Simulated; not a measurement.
# Ionisation of Er: one atom, several choices of relativity

How much does the choice of relativity matter for taking an electron from Er? Both Er ([Xe] 4f12 6s2) and Er⁺ ([Xe] 4f12 6s1) are run for each choice.

Method: Kohn-Sham, PBE, spin-unpolarised, spherical densities. Code: a radial shooting solver on a logarithmic mesh, Libxc functionals.

2 further runs of the same task are left out: 1 that didn't finish, 1 set aside as unsound or not needed.

## Step 1: What is computed

```
element       : erbium (Z = 68)
charge        : 0
electrons     : 68
configuration : [Xe] 4f12 6s2
ion           : Er⁺, [Xe] 4f12 6s1
choices       : non-relativistic; scalar-relativistic; Dirac, 2j+1 shares; Dirac, low j first; scalar-relativistic, finite nucleus; Dirac, 2j+1 shares, finite nucleus; Dirac, c × 10; Dirac, c × 5
```

## Step 2: non-relativistic: Er

Settings of this run:

```text
Z 68
configuration [Xe] 4f12 6s2 5d0 6p0
relativity non-relativistic
functional pbe,pbe
spin unpolarised
nucleus point
```

The run is started by

```console
$ python run_ks.py task.json out
```

This one command runs every case of the session in turn.

## Step 3: non-relativistic: Er⁺

Settings of this run:

```text
Z 68
configuration [Xe] 4f12 6s1
relativity non-relativistic
functional pbe,pbe
spin unpolarised
nucleus point
```

## Step 4: scalar-relativistic: Er

Settings of this run:

```text
Z 68
configuration [Xe] 4f12 6s2 5d0 6p0
relativity scalar-relativistic
functional pbe,pbe
spin unpolarised
nucleus point
c 137.035999084
```

## Step 5: scalar-relativistic: Er⁺

Settings of this run:

```text
Z 68
configuration [Xe] 4f12 6s1
relativity scalar-relativistic
functional pbe,pbe
spin unpolarised
nucleus point
c 137.035999084
```

## Step 6: Dirac, 2j+1 shares: Er

Settings of this run:

```text
Z 68
configuration [Xe] 4f12 6s2 5d0 6p0
relativity Dirac
functional pbe,pbe
spin unpolarised
j_filling average
nucleus point
c 137.035999084
```

## Step 7: Dirac, 2j+1 shares: Er⁺

Input: that of step 6 with these lines changed.

```diff
@@ -1,3 +1,3 @@
 Z 68
-configuration [Xe] 4f12 6s2 5d0 6p0
+configuration [Xe] 4f12 6s1
 relativity Dirac
```

## Step 8: Dirac, low j first: Er

Settings of this run:

```text
Z 68
configuration [Xe] 4f12 6s2 5d0 6p0
relativity Dirac
functional pbe,pbe
spin unpolarised
j_filling energy
nucleus point
c 137.035999084
```

## Step 9: Dirac, low j first: Er⁺

Input: that of step 8 with these lines changed.

```diff
@@ -1,3 +1,3 @@
 Z 68
-configuration [Xe] 4f12 6s2 5d0 6p0
+configuration [Xe] 4f12 6s1
 relativity Dirac
```

## Step 10: scalar-relativistic, finite nucleus: Er

Settings of this run:

```text
Z 68
configuration [Xe] 4f12 6s2 5d0 6p0
relativity scalar-relativistic
functional pbe,pbe
spin unpolarised
nucleus finite rms 5.2516 fm
c 137.035999084
```

## Step 11: scalar-relativistic, finite nucleus: Er⁺

Settings of this run:

```text
Z 68
configuration [Xe] 4f12 6s1
relativity scalar-relativistic
functional pbe,pbe
spin unpolarised
nucleus finite rms 5.2516 fm
c 137.035999084
```

## Step 12: Dirac, 2j+1 shares, finite nucleus: Er

Settings of this run:

```text
Z 68
configuration [Xe] 4f12 6s2 5d0 6p0
relativity Dirac
functional pbe,pbe
spin unpolarised
j_filling average
nucleus finite rms 5.2516 fm
c 137.035999084
```

## Step 13: Dirac, 2j+1 shares, finite nucleus: Er⁺

Input: that of step 12 with these lines changed.

```diff
@@ -1,3 +1,3 @@
 Z 68
-configuration [Xe] 4f12 6s2 5d0 6p0
+configuration [Xe] 4f12 6s1
 relativity Dirac
```

## Step 14: Dirac, c × 10: Er

Settings of this run:

```text
Z 68
configuration [Xe] 4f12 6s2 5d0 6p0
relativity Dirac
functional pbe,pbe
spin unpolarised
j_filling average
nucleus point
c 1370.35999
```

## Step 15: Dirac, c × 10: Er⁺

Settings of this run:

```text
Z 68
configuration [Xe] 4f12 6s1
relativity Dirac
functional pbe,pbe
spin unpolarised
j_filling average
nucleus point
c 1370.35999
```

## Step 16: Dirac, c × 5: Er

Settings of this run:

```text
Z 68
configuration [Xe] 4f12 6s2 5d0 6p0
relativity Dirac
functional pbe,pbe
spin unpolarised
j_filling average
nucleus point
c 685.18
```

## Step 17: Dirac, c × 5: Er⁺

Settings of this run:

```text
Z 68
configuration [Xe] 4f12 6s1
relativity Dirac
functional pbe,pbe
spin unpolarised
j_filling average
nucleus point
c 685.18
```

Before running it: what results should come out? Wanted: for each run, relativity; E(Er); Δ-SCF; −ε(HOMO); <r> HOMO; error.

The runs gave:

```tsv
relativity	E(Er) (hartree)	Δ-SCF (eV)	−ε(HOMO) (eV)	<r> HOMO (bohr)	error (eV)	time, both runs
non-relativistic	-12501.7249	5.920	3.550	4.322	-0.19	0.33 s
scalar-relativistic	-13086.3687	6.383	3.139	0.8328	+0.27	0.41 s
Dirac, 2j+1 shares	-13099.7171	6.386	2.662	0.8447	+0.28	0.44 s
Dirac, low j first	-13099.7511	6.385	2.601	0.8460	+0.28	0.44 s
scalar-relativistic, finite nucleus	-13085.0344	6.382	3.142	0.8328	+0.27	0.39 s
Dirac, 2j+1 shares, finite nucleus	-13098.3732	6.385	2.664	0.8447	+0.28	0.4 s
Dirac, c × 10	-12506.9970	5.924	3.552	4.320	-0.18	0.41 s
Dirac, c × 5	-12522.8862	5.935	3.558	4.312	-0.17	0.4 s
```

The NIST Atomic Spectra Database lists 6.108 eV (measured). The smallest miss is that of non-relativistic (-0.19 eV), the largest that of Dirac, 2j+1 shares (+0.28 eV). A non-relativistic run comes nearest only by cancelling errors. Runs with a scaled speed of light are not ranked. The ionisation energies span 0.47 eV, the total energies of Er 16273 eV (scaled speeds of light included): most of the change in the total cancels in the difference. From the non-relativistic level to Dirac, 2j+1 shares, finite nucleus the 1s level goes from -53427 to -57294 eV and the ionisation energy moves by +0.47 eV. Levels marked c × scale the speed of light and are no model of nature. Spin polarisation and multiplet splitting of open shells are left out at every level. The highest level changes shell from one choice to another, so −ε(HOMO) and Δ-SCF need not concern the same electron.

**Sources of the measured values.**

NIST Atomic Spectra Database reports: ionisation energy of Er 6.1077 ± 0.001 eV.

Time and hardware: 16 timed runs behind this took 0.15 to 0.24 s of wall time each (median 0.2 s), on one thread of Intel Xeon Platinum 8375C. The hosts were shared with other jobs.
